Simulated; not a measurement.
# ErAlS2: one candidate of a structure search, part 2 of 3

Where does this trial cell of ErAlS2 go when cell and atoms are let free?

DFT PBE, scalar-relativistic, plane waves, PAW; 4f electrons in the core of a trivalent norm-conserving potential. The steps go on from the part before.

## (4) Coarse relaxation, continued

The end of the coarse run is made exact in the group found at a tolerance of 0.06 Å and reduced to its primitive cell.

Contents of input.yaml:

```yaml
crystal:
  lattice:
    - [3.4540338989, 0.0, 0.0]
    - [0.0, 3.4040171245, 3.3362754461]
    - [0.0, -3.4040171245, 3.3362754461]
  atoms:
    - { symbol: Er, position: [0.0, 0.9970424959, 0.9970424959] }
    - { symbol: Al, position: [0.5, 0.5788739087, 0.5788739087] }
    - { symbol: S, position: [0.5, 0.5561781565, 0.0829039089] }
    - { symbol: S, position: [0.5, 0.0829039089, 0.5561781565] }
basis:
  ecutwfc: 770
kpoints:
  mp_grid: { grid: [6, 4, 4] }
hamiltonian:
  xc: pbe
  pseudopotentials:
    kind: paw
    paw: { Er: "pseudopotentials/pbe/nc/lanthanide_3plus/Er.nc.paw" }
scf:
  occupations: { method: gaussian, width: 0.1 }
  lower_state_search: "off"
output:
  forces: true
  stress: true
  eigenvalues: true
relax:
  adjacent_minimum: "off"
  f_tol: 0.04
  max_steps: 70
  cell: { stress_tol: 0.4 }
```

Run with:

```bash
$ dft run input.yaml --threads 1 --pin off --max-ram 2560MiB --backend cpu --events-out ev --progress --plain --runs-dir out
```

Output:

```text
Warning: RAYON_NUM_THREADS=1 ignored (pool sized by the plan → 1); use --threads N
Er: read from a norm-conserving record beside PAW files; such a site has no one-centre terms, and under a hybrid no exact exchange with its core (scaled_semilocal), whatever hamiltonian.pseudopotentials.frozen_core_exchange says
Engine: dft, x86_64-unknown-linux-gnu
Pseudopotentials: kind: paw
Pseudopotential: Er, nc, valence charge 11, recommended cutoff 761.918815 eV (normal), <dir>
Pseudopotential: Al, paw, valence charge 3, recommended cutoff 420 eV (normal), Al.paw
Pseudopotential: S, paw, valence charge 6, recommended cutoff 420 eV (normal), S.paw
Functional definition: PBE
  parameter kappa = 0.804
  parameter beta = 0.06672455060314922
  exchange = pbe_x(kappa = kappa, mu = beta*pi^2/3)
  correlation = pbe_c(beta = beta)
Crystal: 4 atoms, lattice volume = 78.453 Å³
Basis set: ecut = 770 eV, 3791 PW (Γ), exchange–correlation on 64×90×90 points (8 copies of the dense FFT grid, shifted against one another)
Bands: 17, of which v1, the nominal top of the filled ones, is band 13 counted from 1 (12 counted from 0)
Symmetry: 4 space group operations
Space group: Amm2 (ITA 38), of the structure as read, at distance tolerance 4.3e-5 Å
k-points: 28 of 96 (time reversal used)
Non-local potential: Er, projectors of the file, l = 0: 2, l = 1: 2, l = 2: 2, l = 3: 1
Non-local potential: Al, projectors of the file, l = 0: 2, l = 1: 2, l = 2: 1
Non-local potential: S, projectors of the file, l = 0: 2, l = 1: 2, l = 2: 2
PAW form: soft (Blöchl's): semilocal exchange-correlation on the pseudo side does not see the compensation charge
PAW one-centre angular grid: Al, 110 points (default); XC on 64 Gauss nodes
PAW one-centre angular grid: S, 110 points (default); XC on 64 Gauss nodes
Initial density: superposition of atomic densities (chi_scale 0.1, normalization cell, long waves kept (reshape's long-wave potential 0.00 eV rms))
Initial wavefunctions: pseudopotential atomic-orbital guess
Functional: x = pbe(κ = 0.804, μ = 0.2195149727645171), c = pbe(β = 0.06672455060314922)
SCF iter   1: F=—  HF=-3574.896498 eV  |F-HF|=—  |Δ(HF+E_count)|=         —  Δρ=3.30e-2  dr2=2.14e0  ethr=3.10e-3  ⟨swp⟩=5.5  Hψ=2609  notcnv=0
preconditioner: auto → Kerker (q_TF=auto, 2.270 Å⁻¹)  [metal: Δε(μ)=0.049 eV  Ē_g=8.152 eV  σ=0.100 eV  W_gap=0.27  n_scr=18 (ndim 8)  ℏωp=17.8 eV  f_vac=0.000  D(μ)=1.68/eV (n_scr^D=10)]
SCF iter   2: F=—  HF=-3574.547004 eV  |F-HF|=—  |Δ(HF+E_count)|=   3.49e-1  Δρ=1.84e-2  dr2=6.41e-1  ethr=3.10e-3  ⟨swp⟩=3.0  Hψ=888  notcnv=0
preconditioner: auto → Resta (q_TF=auto, 2.270 Å⁻¹)  ε∞=5.6  [insulator: Δε(μ)=0.117 eV  Ē_g=8.333 eV  σ=0.100 eV  W_gap=0.51  n_scr=18 (ndim 8)  ℏωp=17.8 eV  f_vac=0.000  D(μ)=1.52/eV (n_scr^D=8)  ε∞_Penn≈5.6]
SCF iter   3: F=—  HF=-3574.395733 eV  |F-HF|=—  |Δ(HF+E_count)|=   1.51e-1  Δρ=3.98e-3  dr2=2.01e-2  ethr=2.46e-3  ⟨swp⟩=3.1  Hψ=859  notcnv=0
SCF iter   4: F=—  HF=-3574.395795 eV  |F-HF|=—  |Δ(HF+E_count)|=   6.19e-5  Δρ=1.13e-3  dr2=1.37e-3  ethr=7.72e-5  ⟨swp⟩=2.3  Hψ=831  notcnv=0
SCF iter   5: F=—  HF=-3574.396183 eV  |F-HF|=—  |Δ(HF+E_count)|=   3.88e-4  Δρ=2.27e-4  dr2=6.00e-5  ethr=5.28e-6  ⟨swp⟩=2.6  Hψ=783  notcnv=0
SCF iter   6: F=—  HF=-3574.396212 eV  |F-HF|=—  |Δ(HF+E_count)|=   2.93e-5  Δρ=5.29e-5  dr2=3.25e-6  ethr=2.31e-7  ⟨swp⟩=2.0  Hψ=722  notcnv=0
SCF iter   7: F=—  HF=-3574.396213 eV  |F-HF|=—  |Δ(HF+E_count)|=   1.23e-6  Δρ=1.25e-5  dr2=1.88e-7  ethr=1.25e-8  ⟨swp⟩=2.0  Hψ=699  notcnv=0
SCF iter   8: F=-3574.396213 eV  HF=-3574.396213 eV  |F-HF|=2.86e-9  |Δ(HF+E_count)|=   7.18e-8  Δρ=2.89e-6  dr2=9.44e-9  ethr=3.85e-10  ⟨swp⟩=7.0  Hψ=2446  notcnv=0
SCF 1 converged in 8 iterations: F = -3574.396213 eV  dr2 = 9.44e-9
relax step   1: F+E_penalty+E_count = -3574.39621346 eV  Δ(F+E_penalty+E_count) = +0.000e0 eV  max|allowed force component| = 2.107e-2 eV/Å  Δτ_max = 0.0000 Å  P = +0.200 GPa  Ω = 78.453 Å³  (8 SCF iters, dr2 threshold 1.00e-7 eV, accepted)
Crystal: 4 atoms, lattice volume = 78.356 Å³
Initial density: handed on by an earlier stage of this run
Initial wavefunctions: those handed on with the density
iter 1 solved again at ethr=2.21e-6 eV; its pass at ethr=3.10e-3 eV (dr2=5.73e-4 eV) is discarded
SCF iter   1: F=—  HF=-3574.396913 eV  |F-HF|=—  |Δ(HF+E_count)|=         —  Δρ=6.09e-4  dr2=6.61e-4  ethr=2.21e-6  ⟨swp⟩=2.2  Hψ=3204  notcnv=0
preconditioner: auto → Kerker (q_TF=auto, 2.270 Å⁻¹)  [metal: Δε(μ)=0.074 eV  Ē_g=8.391 eV  σ=0.100 eV  W_gap=0.36  n_scr=18 (ndim 8)  ℏωp=17.8 eV  f_vac=0.000  D(μ)=1.61/eV (n_scr^D=10)]
SCF iter   2: F=—  HF=-3574.396803 eV  |F-HF|=—  |Δ(HF+E_count)|=   1.09e-4  Δρ=3.37e-4  dr2=2.18e-4  ethr=2.21e-6  ⟨swp⟩=1.1  Hψ=508  notcnv=0
SCF iter   3: F=—  HF=-3574.396728 eV  |F-HF|=—  |Δ(HF+E_count)|=   7.56e-5  Δρ=6.52e-5  dr2=1.12e-5  ethr=8.39e-7  ⟨swp⟩=2.4  Hψ=741  notcnv=0
SCF iter   4: F=—  HF=-3574.396725 eV  |F-HF|=—  |Δ(HF+E_count)|=   2.94e-6  Δρ=2.37e-5  dr2=4.16e-7  ethr=4.33e-8  ⟨swp⟩=2.1  Hψ=735  notcnv=0
SCF iter   5: F=-3574.396725 eV  HF=-3574.396725 eV  |F-HF|=7.41e-9  |Δ(HF+E_count)|=   1.15e-7  Δρ=4.58e-6  dr2=2.11e-8  ethr=1.54e-9  ⟨swp⟩=6.5  Hψ=2334  notcnv=0
SCF 2 converged in 5 iterations: F = -3574.396725 eV  dr2 = 2.11e-8
relax step   2: F+E_penalty+E_count = -3574.39672494 eV  Δ(F+E_penalty+E_count) = -5.115e-4 eV  max|allowed force component| = 9.067e-3 eV/Å  Δτ_max = 0.0074 Å  P = +0.115 GPa  Ω = 78.356 Å³  energy of the carried Pulay correction = +1.756e-6 eV  (5 SCF iters, dr2 threshold 4.00e-7 eV, accepted)
Initial wavefunctions: pseudopotential atomic-orbital guess (no wavefunctions were taken with the density)
iter 1 solved again at ethr=1.41e-7 eV; its pass at ethr=3.10e-3 eV (dr2=3.67e-5 eV) is discarded
SCF iter   1: F=—  HF=-3574.396736 eV  |F-HF|=—  |Δ(HF+E_count)|=         —  Δρ=5.05e-6  dr2=2.26e-8  ethr=1.41e-7  ⟨swp⟩=3.0  Hψ=4117  notcnv=0
preconditioner: auto → Kerker (q_TF=auto, 2.270 Å⁻¹)  [metal: Δε(μ)=0.080 eV  Ē_g=8.394 eV  σ=0.100 eV  W_gap=0.38  n_scr=18 (ndim 8)  ℏωp=17.8 eV  f_vac=0.000  D(μ)=1.60/eV (n_scr^D=10)]
SCF iter   2: F=—  HF=-3574.396724 eV  |F-HF|=—  |Δ(HF+E_count)|=   1.18e-5  Δρ=3.22e-6  dr2=9.93e-9  ethr=8.68e-11  ⟨swp⟩=2.2  Hψ=803  notcnv=0
SCF iter   3: F=-3574.396724 eV  HF=-3574.396724 eV  |F-HF|=5.23e-11  |Δ(HF+E_count)|=   6.64e-9  Δρ=8.77e-7  dr2=1.20e-9  ethr=9.85e-12  ⟨swp⟩=5.0  Hψ=2557  notcnv=0
SCF 3 converged in 3 iterations: F = -3574.396724 eV  dr2 = 1.20e-9
relax step   3: F+E_penalty+E_count = -3574.39672417 eV  Δ(F+E_penalty+E_count) = +7.655e-7 eV  max|allowed force component| = 9.068e-3 eV/Å  Δτ_max = 0.0000 Å  P = +0.115 GPa  Ω = 78.356 Å³  stress off target by 1.40e-1 GPa  SCF on the basis re-selected at this cell (its energy is not comparable with the rows above)  (3 SCF iters)
basis re-selected at this cell: Δ(F+E_penalty+E_count) = +7.655e-7 eV, ΔP = -0.000 GPa vs the last step (what re-selecting the basis moved, of the pressure what is left beyond the Pulay correction that the steps carried, after the strain that the cell walked since its last selection, with what the two solves' SCF thresholds leave and, on support functions, any second-order correction that the steps lacked; it is no measure of the basis error at this ecutwfc). This SCF's stress stands 1.40e-1 GPa from its target on what of the cell is left free (relax.cell.stress_tol is 4.00e-1 GPa) and its largest allowed force component is 9.07e-3 eV/Å (relax.f_tol is 4.00e-2 eV/Å): within both
SCF converged after 3 iterations
Free energy (F): -3574.396724 eV
Harris-Foulkes:  -3574.396724 eV  (|F-HF|=5.23e-11)
Internal energy: -3574.388703 eV  (E = F + TS)
E sigma→0 (E₀):  -3574.392713 eV
Entropy (-TS):   -0.008021 eV (-2.005 meV/atom)
Fermi energy:    10.164473 eV
--- Per-component energies (eV) ---
  E_band       = -115.150517
  E_kinetic    = 543.529533
  E_local      = -848.574117  (includes V_loc(G=0)·N_el)
  E_nonlocal   = 60.940128
  E_hartree    = 278.645771
  E_xc         = -549.830385
  E_vxc        = -414.684105  (∫ρ·V_xc dr)
  E_paw        = -1668.043812  (= ΣΔE_a)
  E_vpaw       = -13.653733  (= ΣTr[D̂ρ^β])
  E_aug_tail   = 0.000001  (compensation charges beyond the density's cutoff)
  E_ewald      = -1391.055821
  E_smearing   = -0.008021  (= −TS)
  E_closure    = -0.000000  (closes the sum)
  Σ components = -3574.396724   (vs F -3574.396724, Δ=0.00e0)
--- Forces (eV/Å), atoms counted from 1 ---
  atom   1  Er    -0.00000000     0.00000000     0.00874210
  atom   2  Al    -0.00000000    -0.00000000    -0.00856434
  atom   3  S      0.00000000    -0.00906810    -0.00008461
  atom   4  S     -0.00000000     0.00906810    -0.00008461
  max |Σ_I F_I| component: 8.54e-6 eV/Å
--- Stress (GPa, compression-positive) ---
        0.139743       0.000000       0.000000
        0.000000       0.115935      -0.000000
        0.000000      -0.000000       0.089255
  P = ⅓ Tr σ = 0.1150 GPa (1.150 kbar)
--- Band table (eV; the first three rows and the last of 28) ---
  k-point 0: bands = ["-41.9274", "-15.7758", "-15.7551", "-15.5509", "-5.2785", "-3.4469", "3.4167", "3.4329", "6.6374", "6.7685", "6.8612", "7.1516", "7.9871", "9.1401", "11.1585", "11.6192", "12.4022"]
  k-point 1: bands = ["-41.9273", "-15.7852", "-15.7591", "-15.5502", "-5.0004", "-3.6807", "3.1032", "3.6101", "5.5365", "6.1422", "7.0978", "7.8121", "8.0658", "10.2423", "11.7510", "12.0924", "12.4951"]
  k-point 2: bands = ["-41.9272", "-15.7973", "-15.7603", "-15.5495", "-4.3813", "-4.2669", "3.0519", "3.8449", "4.6277", "5.5767", "7.0102", "7.7130", "9.6469", "10.7794", "12.2098", "12.5288", "12.5839"]
  k-point 27: bands = ["-41.9081", "-15.9626", "-15.7277", "-15.7152", "-3.8706", "-3.7047", "1.8994", "4.5694", "4.9082", "4.9603", "7.1184", "7.4564", "7.8070", "10.7633", "11.5400", "12.0473", "12.4269"]
--- Relaxed structure (2 steps of the walk, 2 accepted, 1 SCFs on fresh bases) ---
  F+E_penalty+E_count = -3574.39672417 eV   max|allowed force component| = 9.068e-3 eV/Å   (the final SCF, on the basis selected at the relaxed cell)
  cell:  # Å, volume = 78.3559 Å³
    - [3.4419914643646776, 0.0, 0.0]
    - [0.0, 3.4142669073105956, 3.333762973063203]
    - [0.0, -3.4142669073105956, 3.333762973063203]
  atoms:
    - { symbol: Er, position: [0.0, 0.9981512471251183, 0.9981512471251183] }
    - { symbol: Al, position: [0.49999999999999994, 0.5785176926801274, 0.5785176926801274] }
    - { symbol: S, position: [0.49999999999999994, 0.5556934318614342, 0.08263609833331995] }
    - { symbol: S, position: [0.49999999999999994, 0.08263609833331995, 0.5556934318614342] }
```

Run time: 54 s. Hardware: 1 thread of Intel Xeon at 2.50GHz (Skylake/Cascade Lake), shared host; peak memory 0.41 GiB.

The steps of the relaxation:

```
step  E - E(step 1) (eV/cell)  largest force component (eV/Å)  pressure (GPa)  volume (Å³)
   1                   0.0000                          0.0211            0.20        78.45
   2                  -0.0005                          0.0091            0.12        78.36
   3                  -0.0005                          0.0091            0.11        78.36
```

Step 1 is the start. Step 3 repeats the geometry before it on a plane-wave basis chosen anew for that cell, so its energy need not be comparable with the rows above.

Lengths and angles in the start's conventional setting:

|  | before | after | change |
| --- | --- | --- | --- |
| a (Å) | 3.454 | 3.442 | -0.3 % |
| b (Å) | 6.808 | 6.829 | +0.3 % |
| c (Å) | 6.673 | 6.668 | -0.1 % |
| volume (Å³/atom) | 19.61 | 19.59 | -0.1 % |
| shortest distance (Å) | 2.364 | 2.366 | +0.1 % |
| space group (0.01 Å) | Amm2 | Amm2 | same |

The run keeps the 4 symmetry operations of the start, so it could not have lowered the symmetry.

(Part 2 of 3 ends here.)
